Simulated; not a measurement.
# ErOs: one candidate of a structure search

Where does this trial cell of ErOs go when cell and atoms are let free?

Method: DFT PBE, scalar-relativistic, plane waves, PAW; 4f electrons in the core of a trivalent norm-conserving potential.

## 1. The starting structure

The structure is cubic, space group Fm-3m (No. 225). Conventional cell: a = 5.403 Å, b = 5.403 Å, c = 5.403 Å, α = 90.00°, β = 90.00°, γ = 90.00°. Er (site symmetry m-3m) is surrounded by 6 Os at 2.70 Å. Os (site symmetry m-3m) is surrounded by 6 Er at 2.70 Å.

As a file:

```cif
data_structure
_symmetry_space_group_name_H-M 'Fm-3m'
_symmetry_Int_Tables_number 225
_cell_length_a 5.4028
_cell_length_b 5.4028
_cell_length_c 5.4028
_cell_angle_alpha 90.000
_cell_angle_beta 90.000
_cell_angle_gamma 90.000
_cell_volume 157.71
loop_
_atom_site_label
_atom_site_type_symbol
_atom_site_symmetry_multiplicity
_atom_site_Wyckoff_symbol
_atom_site_fract_x
_atom_site_fract_y
_atom_site_fract_z
_atom_site_occupancy
Er1 Er 4 a 0.00000 0.00000 0.00000 1
Os1 Os 4 b 0.50000 0.00000 0.00000 1
```

A structure generator made this guess: species swapped into a database cell of MnO (Fm-3m, No. 225), with Er on the Mn sites and Os on the O sites. Its size is a rough estimate.

## 2. A first look at the guess

input.yaml reads:

```yaml
crystal:
  lattice:
    - [0.0, 2.70140725, 2.70140725]
    - [2.70140725, 0.0, 2.70140725]
    - [2.70140725, 2.70140725, 0.0]
  atoms:
    - { symbol: Er, position: [0.0, 0.0, 0.0] }
    - { symbol: Os, position: [0.5, 0.5, 0.5] }
basis:
  ecutwfc: 770
kpoints:
  mp_grid: { grid: [6, 6, 6] }
hamiltonian:
  xc: pbe
  pseudopotentials:
    kind: paw
    paw: { Er: "pseudopotentials/pbe/nc/lanthanide_3plus/Er.nc.paw" }
scf:
  occupations: { method: gaussian, width: 0.1 }
  lower_state_search: "off"
output:
  forces: true
  stress: true
  eigenvalues: true
```

Launch:

```console
> dft run input.yaml --threads 1 --pin off --max-ram 2560MiB --backend cpu --events-out ev --progress --plain --runs-dir out
```

Log, cut to the lines that bear on the results:

```text
Warning: RAYON_NUM_THREADS=1 ignored (pool sized by the plan → 1); use --threads N
Er: read from a norm-conserving record beside PAW files; such a site has no one-centre terms, and under a hybrid no exact exchange with its core (scaled_semilocal), whatever hamiltonian.pseudopotentials.frozen_core_exchange says
[...]
Pseudopotentials: kind: paw
Pseudopotential: Er, nc, valence charge 11, recommended cutoff 761.918815 eV (normal), <dir>
Pseudopotential: Os, paw, valence charge 16, recommended cutoff 420 eV (normal), Os.paw
Functional definition: PBE
[...]
Crystal: 2 atoms, lattice volume = 39.428 Å³
Basis set: ecut = 770 eV, 1917 PW (Γ), exchange–correlation on 72×72×72 points (8 copies of the dense FFT grid, shifted against one another)
Bands: 18, of which v1, the nominal top of the filled ones, is band 14 counted from 1 (13 counted from 0)
Symmetry: 48 space group operations
Space group: Fm-3m (ITA 225), of the structure as read, at distance tolerance 3.4e-5 Å
k-points: 16 of 216
[...]
SCF iter   1: F=—  HF=-12611.617472 eV  |F-HF|=—  |Δ(HF+E_count)|=         —  Δρ=6.72e-2  dr2=2.43e0  ethr=3.10e-3  ⟨swp⟩=4.1  Hψ=1178  notcnv=0
[...]
SCF iter   8: F=-12611.178449 eV  HF=-12611.178449 eV  |F-HF|=7.06e-10  |Δ(HF+E_count)|=   1.03e-8  Δρ=2.25e-6  dr2=9.13e-10  ethr=3.70e-10  ⟨swp⟩=4.4  Hψ=893  notcnv=0
[...]
SCF converged after 8 iterations
Free energy (F): -12611.178449 eV
[...]
E sigma→0 (E₀):  -12611.163947 eV
Entropy (-TS):   -0.029005 eV (-14.502 meV/atom)
Fermi energy:    15.988988 eV
[...]
--- Forces (eV/Å), atoms counted from 1 ---
  atom   1  Er    -0.00000000     0.00000000    -0.00000000
  atom   2  Os     0.00000000    -0.00000000    -0.00000000
[...]
--- Stress (GPa, compression-positive) ---
       16.056965      -0.000000       0.000000
        0.000000      16.056965       0.000000
        0.000000       0.000000      16.056965
  P = ⅓ Tr σ = 16.0570 GPa (160.570 kbar)
--- Band table (eV; the first three rows and the last of 16) ---
  k-point 0: bands = ["-68.4795", "-32.8858", "-28.0337", "-28.0337", "-28.0337", "-6.7997", "-6.7997", "-6.7997", "9.6454", "13.2933", "13.2933", "13.4974", "13.4974", "13.4974", "23.0315", "23.0315", "23.0315", "24.1205"]
[...]
```

Run time: 2.1 s. Hardware: 1 thread of Arm Neoverse V1, shared host; peak memory 0.3 GiB.

Read-out: pressure 16.1 GPa, largest force 0.00 eV/Å, gap on this mesh none (metal). A guess like this is first relaxed loosely on the coarse mesh.

## 3. Coarse relaxation

Edit input.yaml of step 2 so:

```diff
@@ -24 +24,6 @@
   eigenvalues: true
+relax:
+  adjacent_minimum: "off"
+  f_tol: 0.04
+  max_steps: 70
+  cell: { stress_tol: 0.4 }
```

Launch:

```console
> dft run input.yaml --threads 1 --pin off --max-ram 2560MiB --backend cpu --events-out ev --progress --plain --runs-dir out
```

Log:

```text
Warning: RAYON_NUM_THREADS=1 ignored (pool sized by the plan → 1); use --threads N
Er: read from a norm-conserving record beside PAW files; such a site has no one-centre terms, and under a hybrid no exact exchange with its core (scaled_semilocal), whatever hamiltonian.pseudopotentials.frozen_core_exchange says
Engine: dft, aarch64-unknown-linux-gnu
[... 4 set-up lines as earlier in the session ...]
  parameter kappa = 0.804
  parameter beta = 0.06672455060314922
  exchange = pbe_x(kappa = kappa, mu = beta*pi^2/3)
  correlation = pbe_c(beta = beta)
Crystal: 2 atoms, lattice volume = 39.428 Å³
Basis set: ecut = 770 eV, 1917 PW (Γ), exchange–correlation on 72×72×72 points (8 copies of the dense FFT grid, shifted against one another)
Bands: 18, of which v1, the nominal top of the filled ones, is band 14 counted from 1 (13 counted from 0)
[... 2 set-up lines as earlier in the session ...]
k-points: 16 of 216
Non-local potential: Er, projectors of the file, l = 0: 2, l = 1: 2, l = 2: 2, l = 3: 1
Non-local potential: Os, projectors of the file, l = 0: 3, l = 1: 2, l = 2: 2, l = 3: 1
PAW form: soft (Blöchl's): semilocal exchange-correlation on the pseudo side does not see the compensation charge
PAW one-centre angular grid: Os, 590 points (default); XC on 64 Gauss nodes
Initial density: superposition of atomic densities (chi_scale 0.1, normalization cell, long waves kept (reshape's long-wave potential 0.00 eV rms))
Initial wavefunctions: pseudopotential atomic-orbital guess
Functional: x = pbe(κ = 0.804, μ = 0.2195149727645171), c = pbe(β = 0.06672455060314922)
SCF iter   1: F=—  HF=-12611.617472 eV  |F-HF|=—  |Δ(HF+E_count)|=         —  Δρ=6.72e-2  dr2=2.43e0  ethr=3.10e-3  ⟨swp⟩=4.1  Hψ=1178  notcnv=0
preconditioner: auto → Kerker (q_TF=auto, 2.561 Å⁻¹)  [metal: Δε(μ)=0.055 eV  Ē_g=13.073 eV  σ=0.100 eV  W_gap=0.30  n_scr=14 (ndim 8)  ℏωp=24.4 eV  f_vac=0.000  D(μ)=4.47/eV (n_scr^D=58)]
SCF iter   2: F=—  HF=-12611.258057 eV  |F-HF|=—  |Δ(HF+E_count)|=   3.59e-1  Δρ=3.01e-2  dr2=4.57e-1  ethr=3.10e-3  ⟨swp⟩=2.4  Hψ=494  notcnv=0  defer=1
SCF iter   3: F=—  HF=-12611.178671 eV  |F-HF|=—  |Δ(HF+E_count)|=   7.94e-2  Δρ=3.48e-3  dr2=5.84e-3  ethr=1.69e-3  ⟨swp⟩=2.6  Hψ=434  notcnv=0  defer=2
SCF iter   4: F=—  HF=-12611.178530 eV  |F-HF|=—  |Δ(HF+E_count)|=   1.41e-4  Δρ=1.15e-3  dr2=4.33e-4  ethr=2.16e-5  ⟨swp⟩=2.1  Hψ=444  notcnv=0  defer=2
SCF iter   5: F=—  HF=-12611.178448 eV  |F-HF|=—  |Δ(HF+E_count)|=   8.18e-5  Δρ=3.96e-4  dr2=6.78e-5  ethr=1.60e-6  ⟨swp⟩=1.6  Hψ=364  notcnv=0  defer=2
SCF iter   6: F=—  HF=-12611.178449 eV  |F-HF|=—  |Δ(HF+E_count)|=   7.16e-7  Δρ=8.65e-5  dr2=1.66e-6  ethr=2.51e-7  ⟨swp⟩=1.8  Hψ=380  notcnv=0  defer=1
SCF iter   7: F=—  HF=-12611.178449 eV  |F-HF|=—  |Δ(HF+E_count)|=   2.77e-7  Δρ=1.83e-5  dr2=1.01e-7  ethr=3.70e-10  ⟨swp⟩=7.7  Hψ=1498  notcnv=0
SCF iter   8: F=-12611.178449 eV  HF=-12611.178449 eV  |F-HF|=7.06e-10  |Δ(HF+E_count)|=   1.03e-8  Δρ=2.25e-6  dr2=9.13e-10  ethr=3.70e-10  ⟨swp⟩=4.4  Hψ=893  notcnv=0
SCF 1 converged in 8 iterations: F = -12611.178449 eV  dr2 = 9.13e-10
relax step   1: F+E_penalty+E_count = -12611.17844921 eV  Δ(F+E_penalty+E_count) = +0.000e0 eV  max|allowed force component| = 3.727e-29 eV/Å  Δτ_max = 0.0000 Å  P = +16.057 GPa  Ω = 39.428 Å³  (8 SCF iters, dr2 threshold 1.00e-7 eV, accepted)
Crystal: 2 atoms, lattice volume = 45.480 Å³
Basis set: ecut = 770 eV, 2229 PW (Γ), exchange–correlation on 72×72×72 points (8 copies of the dense FFT grid, shifted against one another)
Initial density: handed on by an earlier stage of this run
Initial wavefunctions: those handed on with the density
iter 1 solved again at ethr=2.20e-4 eV; its pass at ethr=3.10e-3 eV (dr2=5.93e-2 eV) is discarded
SCF iter   1: F=—  HF=-12611.436815 eV  |F-HF|=—  |Δ(HF+E_count)|=         —  Δρ=9.07e-3  dr2=5.90e-2  ethr=2.20e-4  ⟨swp⟩=1.0  Hψ=1768  notcnv=0
preconditioner: auto → Kerker (q_TF=auto, 2.501 Å⁻¹)  [metal: Δε(μ)=0.053 eV  Ē_g=4.878 eV  σ=0.100 eV  W_gap=0.28  n_scr=14 (ndim 8)  ℏωp=18.3 eV  f_vac=0.000  D(μ)=4.87/eV (n_scr^D=58)]
SCF iter   2: F=—  HF=-12611.428829 eV  |F-HF|=—  |Δ(HF+E_count)|=   7.99e-3  Δρ=4.32e-3  dr2=1.27e-2  ethr=2.18e-4  ⟨swp⟩=1.1  Hψ=289  notcnv=0
SCF iter   3: F=—  HF=-12611.426591 eV  |F-HF|=—  |Δ(HF+E_count)|=   2.24e-3  Δρ=1.03e-3  dr2=6.82e-4  ethr=4.69e-5  ⟨swp⟩=2.0  Hψ=326  notcnv=0
SCF iter   4: F=—  HF=-12611.426461 eV  |F-HF|=—  |Δ(HF+E_count)|=   1.30e-4  Δρ=2.26e-4  dr2=3.16e-5  ethr=2.53e-6  ⟨swp⟩=2.3  Hψ=434  notcnv=0
SCF iter   5: F=—  HF=-12611.426477 eV  |F-HF|=—  |Δ(HF+E_count)|=   1.56e-5  Δρ=4.01e-5  dr2=8.93e-7  ethr=1.17e-7  ⟨swp⟩=2.4  Hψ=434  notcnv=0
SCF iter   6: F=-12611.426477 eV  HF=-12611.426477 eV  |F-HF|=1.17e-8  |Δ(HF+E_count)|=   2.12e-7  Δρ=8.36e-6  dr2=2.54e-8  ethr=7.41e-10  ⟨swp⟩=6.6  Hψ=1326  notcnv=0
SCF 2 converged in 6 iterations: F = -12611.426477 eV  dr2 = 2.54e-8
relax step   2: F+E_penalty+E_count = -12611.42647700 eV  Δ(F+E_penalty+E_count) = -2.480e-1 eV  max|allowed force component| = 1.273e-28 eV/Å  Δτ_max = 0.0000 Å  P = -1.172 GPa  Ω = 45.480 Å³  energy of the carried Pulay correction = -2.842e-4 eV  (6 SCF iters, dr2 threshold 2.00e-7 eV, accepted)
Crystal: 2 atoms, lattice volume = 45.010 Å³
Basis set: ecut = 770 eV, 2133 PW (Γ), exchange–correlation on 72×72×72 points (8 copies of the dense FFT grid, shifted against one another)
iter 1 solved again at ethr=1.78e-6 eV; its pass at ethr=3.10e-3 eV (dr2=4.82e-4 eV) is discarded
SCF iter   1: F=—  HF=-12611.428578 eV  |F-HF|=—  |Δ(HF+E_count)|=         —  Δρ=7.54e-4  dr2=4.24e-4  ethr=1.78e-6  ⟨swp⟩=2.0  Hψ=1586  notcnv=0
preconditioner: auto → Kerker (q_TF=auto, 2.506 Å⁻¹)  [metal: Δε(μ)=0.079 eV  Ē_g=4.869 eV  σ=0.100 eV  W_gap=0.40  n_scr=14 (ndim 8)  ℏωp=18.4 eV  f_vac=0.000  D(μ)=4.34/eV (n_scr^D=58)]
SCF iter   2: F=—  HF=-12611.428519 eV  |F-HF|=—  |Δ(HF+E_count)|=   5.93e-5  Δρ=3.35e-4  dr2=8.22e-5  ethr=1.57e-6  ⟨swp⟩=1.2  Hψ=293  notcnv=0
SCF iter   3: F=—  HF=-12611.428504 eV  |F-HF|=—  |Δ(HF+E_count)|=   1.47e-5  Δρ=7.53e-5  dr2=3.83e-6  ethr=3.04e-7  ⟨swp⟩=1.8  Hψ=312  notcnv=0
SCF iter   4: F=—  HF=-12611.428503 eV  |F-HF|=—  |Δ(HF+E_count)|=   1.06e-6  Δρ=2.60e-5  dr2=5.38e-7  ethr=1.42e-8  ⟨swp⟩=2.4  Hψ=427  notcnv=0
iter 5 did not close the SCF: its close was put off for the readings that it lacked (scf_convergence_deferred on its scf_iter line)
SCF iter   5: F=-12611.428503 eV  HF=-12611.428503 eV  |F-HF|=1.31e-9  |Δ(HF+E_count)|=   6.11e-8  Δρ=3.34e-6  dr2=3.58e-9  ethr=1.99e-9  ⟨swp⟩=2.1  Hψ=380  notcnv=0
SCF iter   6: F=-12611.428503 eV  HF=-12611.428503 eV  |F-HF|=6.18e-11  |Δ(HF+E_count)|=  9.86e-10  Δρ=5.26e-7  dr2=9.14e-11  ethr=1.32e-11  ⟨swp⟩=1.8  Hψ=887  notcnv=0
SCF 3 converged in 6 iterations: F = -12611.428503 eV  dr2 = 9.14e-11
relax step   3: F+E_penalty+E_count = -12611.42850306 eV  Δ(F+E_penalty+E_count) = -2.026e-3 eV  max|allowed force component| = 2.002e-29 eV/Å  Δτ_max = 0.0000 Å  P = -0.188 GPa  Ω = 45.010 Å³  energy of the carried Pulay correction = -2.636e-4 eV  (6 SCF iters, dr2 threshold 2.00e-7 eV, accepted)
Basis set: ecut = 770 eV, 2133 PW (Γ), exchange–correlation on 80×80×80 points (8 copies of the dense FFT grid, shifted against one another)
Initial wavefunctions: pseudopotential atomic-orbital guess (no wavefunctions were taken with the density)
iter 1 solved again at ethr=3.22e-8 eV; its pass at ethr=3.10e-3 eV (dr2=8.69e-6 eV) is discarded
SCF iter   1: F=—  HF=-12611.429461 eV  |F-HF|=—  |Δ(HF+E_count)|=         —  Δρ=2.21e-4  dr2=8.16e-7  ethr=3.22e-8  ⟨swp⟩=3.1  Hψ=2069  notcnv=0
preconditioner: auto → Kerker (q_TF=auto, 2.506 Å⁻¹)  [metal: Δε(μ)=0.076 eV  Ē_g=4.874 eV  σ=0.100 eV  W_gap=0.39  n_scr=14 (ndim 8)  ℏωp=18.4 eV  f_vac=0.000  D(μ)=4.39/eV (n_scr^D=58)]
SCF iter   2: F=—  HF=-12611.429519 eV  |F-HF|=—  |Δ(HF+E_count)|=   5.78e-5  Δρ=1.14e-4  dr2=2.20e-7  ethr=3.02e-9  ⟨swp⟩=2.0  Hψ=477  notcnv=0
iter 3 did not close the SCF: its close was put off for the readings that it lacked (scf_convergence_deferred on its scf_iter line)
SCF iter   3: F=-12611.429539 eV  HF=-12611.429539 eV  |F-HF|=4.08e-9  |Δ(HF+E_count)|=   1.97e-5  Δρ=1.70e-6  dr2=3.74e-10  ethr=8.16e-10  ⟨swp⟩=2.0  Hψ=454  notcnv=0
iter 4 did not close the SCF: its close was put off for the readings that it lacked (scf_convergence_deferred on its scf_iter line)
SCF iter   4: F=-12611.429539 eV  HF=-12611.429539 eV  |F-HF|=1.09e-11  |Δ(HF+E_count)|=   4.17e-9  Δρ=2.17e-7  dr2=2.18e-11  ethr=1.38e-12  ⟨swp⟩=2.2  Hψ=488  notcnv=0
iter 5 did not close the SCF: its close was put off for the readings that it lacked (scf_convergence_deferred on its scf_iter line)
SCF iter   5: F=-12611.429539 eV  HF=-12611.429539 eV  |F-HF|=3.64e-12  |Δ(HF+E_count)|=  9.09e-12  Δρ=7.41e-8  dr2=3.35e-12  ethr=1.00e-12  ⟨swp⟩=1.0  Hψ=288  notcnv=0
iter 6 did not close the SCF: its close was put off for the readings that it lacked (scf_convergence_deferred on its scf_iter line)
SCF iter   6: F=-12611.429539 eV  HF=-12611.429539 eV  |F-HF|=1.82e-12  |Δ(HF+E_count)|=  7.28e-12  Δρ=2.47e-8  dr2=2.24e-13  ethr=1.00e-12  ⟨swp⟩=1.0  Hψ=288  notcnv=0
SCF iter   7: F=-12611.429539 eV  HF=-12611.429539 eV  |F-HF|=1.27e-11  |Δ(HF+E_count)|=  3.64e-12  Δρ=4.74e-9  dr2=9.10e-15  ethr=1.00e-12  ⟨swp⟩=1.0  Hψ=640  notcnv=0
SCF 4 converged in 7 iterations: F = -12611.429539 eV  dr2 = 9.10e-15
relax step   4: F+E_penalty+E_count = -12611.42953891 eV  Δ(F+E_penalty+E_count) = -1.036e-3 eV  max|allowed force component| = 2.012e-29 eV/Å  Δτ_max = 0.0000 Å  P = -0.129 GPa  Ω = 45.010 Å³  stress off target by 1.29e-1 GPa  SCF on the basis re-selected at this cell (its energy is not comparable with the rows above)  (7 SCF iters)
basis re-selected at this cell: Δ(F+E_penalty+E_count) = -1.036e-3 eV, ΔP = +0.059 GPa vs the last step (what re-selecting the basis moved, of the pressure what is left beyond the Pulay correction that the steps carried, after the strain that the cell walked since its last selection, with what the two solves' SCF thresholds leave and, on support functions, any second-order correction that the steps lacked; it is no measure of the basis error at this ecutwfc). The dense FFT grid was sized anew with the basis: this SCF ran on 40×40×40 points, the steps before it on 36×36×36, so part of this shift can come from that change (see relax.cell in the input reference). This SCF's stress stands 1.29e-1 GPa from its target on what of the cell is left free (relax.cell.stress_tol is 4.00e-1 GPa) and its largest allowed force component is 2.01e-29 eV/Å (relax.f_tol is 4.00e-2 eV/Å): within both
SCF converged after 7 iterations
Free energy (F): -12611.429539 eV
Harris-Foulkes:  -12611.429539 eV  (|F-HF|=1.27e-11)
Internal energy: -12611.407611 eV  (E = F + TS)
E sigma→0 (E₀):  -12611.418575 eV
Entropy (-TS):   -0.021927 eV (-10.964 meV/atom)
Fermi energy:    13.613547 eV
--- Per-component energies (eV) ---
  E_band       = -320.250556
  E_kinetic    = 871.375435
  E_local      = -1898.856061  (includes V_loc(G=0)·N_el)
  E_nonlocal   = -5.959109
  E_hartree    = 707.336564
  E_xc         = -579.892247
  E_vxc        = -491.017885  (∫ρ·V_xc dr)
  E_paw        = -9012.372422  (= ΣΔE_a)
  E_vpaw       = -210.466031  (= ΣTr[D̂ρ^β])
  E_aug_tail   = -0.000037  (compensation charges beyond the density's cutoff)
  E_ewald      = -2693.039736
  E_smearing   = -0.021927  (= −TS)
  E_closure    = 0.000000  (closes the sum)
  Σ components = -12611.429539   (vs F -12611.429539, Δ=0.00e0)
--- Forces (eV/Å), atoms counted from 1 ---
  atom   1  Er    -0.00000000     0.00000000    -0.00000000
  atom   2  Os     0.00000000     0.00000000    -0.00000000
  max |Σ_I F_I| component: 3.55e-29 eV/Å
--- Stress (GPa, compression-positive) ---
       -0.129241      -0.000000      -0.000000
       -0.000000      -0.129241      -0.000000
       -0.000000      -0.000000      -0.129241
  P = ⅓ Tr σ = -0.1292 GPa (-1.292 kbar)
--- Band table (eV; the first three rows and the last of 16) ---
  k-point 0: bands = ["-70.8484", "-35.6599", "-30.3554", "-30.3554", "-30.3554", "-9.5170", "-9.5170", "-9.5170", "7.6699", "11.4182", "11.4182", "11.6478", "11.6478", "11.6478", "19.8400", "19.8400", "19.8400", "21.7194"]
  k-point 1: bands = ["-70.8484", "-35.6600", "-30.3558", "-30.3558", "-30.3549", "-9.5752", "-9.5342", "-9.5342", "8.2642", "11.6479", "11.7393", "11.7393", "11.9487", "11.9487", "18.5328", "19.1855", "19.1855", "20.5584"]
  k-point 2: bands = ["-70.8483", "-35.6601", "-30.3566", "-30.3566", "-30.3539", "-9.6887", "-9.5684", "-9.5684", "9.8463", "11.7540", "12.4943", "12.4943", "12.8077", "12.8077", "16.0541", "17.1062", "17.1062", "19.3914"]
  k-point 15: bands = ["-70.8481", "-35.6524", "-30.3675", "-30.3634", "-30.3568", "-9.6519", "-9.6154", "-9.6041", "11.0203", "11.3381", "12.0802", "12.5293", "12.7666", "13.9094", "15.8385", "16.7494", "17.5633", "19.6932"]
--- Relaxed structure (3 steps of the walk, 3 accepted, 1 SCFs on fresh bases) ---
  F+E_penalty+E_count = -12611.42953891 eV   max|allowed force component| = 2.012e-29 eV/Å   (the final SCF, on the basis selected at the relaxed cell)
  cell:  # Å, volume = 45.0099 Å³
    - [2.0795487109255128e-33, 2.823314123970762, 2.823314123970762]
    - [2.823314123970762, 1.4647840748856746e-34, 2.823314123970762]
    - [2.823314123970762, 2.823314123970762, 9.139688199434657e-34]
  atoms:
    - { symbol: Er, position: [3.341886571910253e-36, -4.084528032359069e-36, -4.0845280322712636e-36] }
    - { symbol: Os, position: [0.5, 0.5, 0.5] }
```

Run time: 8.2 s. Hardware: 1 thread of Arm Neoverse V1, shared host; peak memory 0.34 GiB.

The steps of the relaxation:

```
step  E - E(step 1) (eV/cell)  largest force component (eV/Å)  pressure (GPa)  volume (Å³)
   1                   0.0000                          0.0000           16.06        39.43
   2                  -0.2480                          0.0000           -1.17        45.48
   3                  -0.2501                          0.0000           -0.19        45.01
   4                  -0.2511                          0.0000           -0.13        45.01
```

Step 1 is the start. Step 4 repeats the geometry before it on a plane-wave basis chosen anew for that cell, so its energy need not be comparable with the rows above.

Lengths and angles in the start's conventional setting:

|  | before | after | change |
| --- | --- | --- | --- |
| a (Å) | 5.403 | 5.647 | +4.5 % |
| b (Å) | 5.403 | 5.647 | +4.5 % |
| c (Å) | 5.403 | 5.647 | +4.5 % |
| volume (Å³/atom) | 19.71 | 22.50 | +14.2 % |
| shortest distance (Å) | 2.701 | 2.823 | +4.5 % |
| space group (0.01 Å) | Fm-3m | Fm-3m | same |

Forces and stress were held to the start's 48 operations: a distortion of lower symmetry was not tested.

(Part 1 of 2 ends here.)
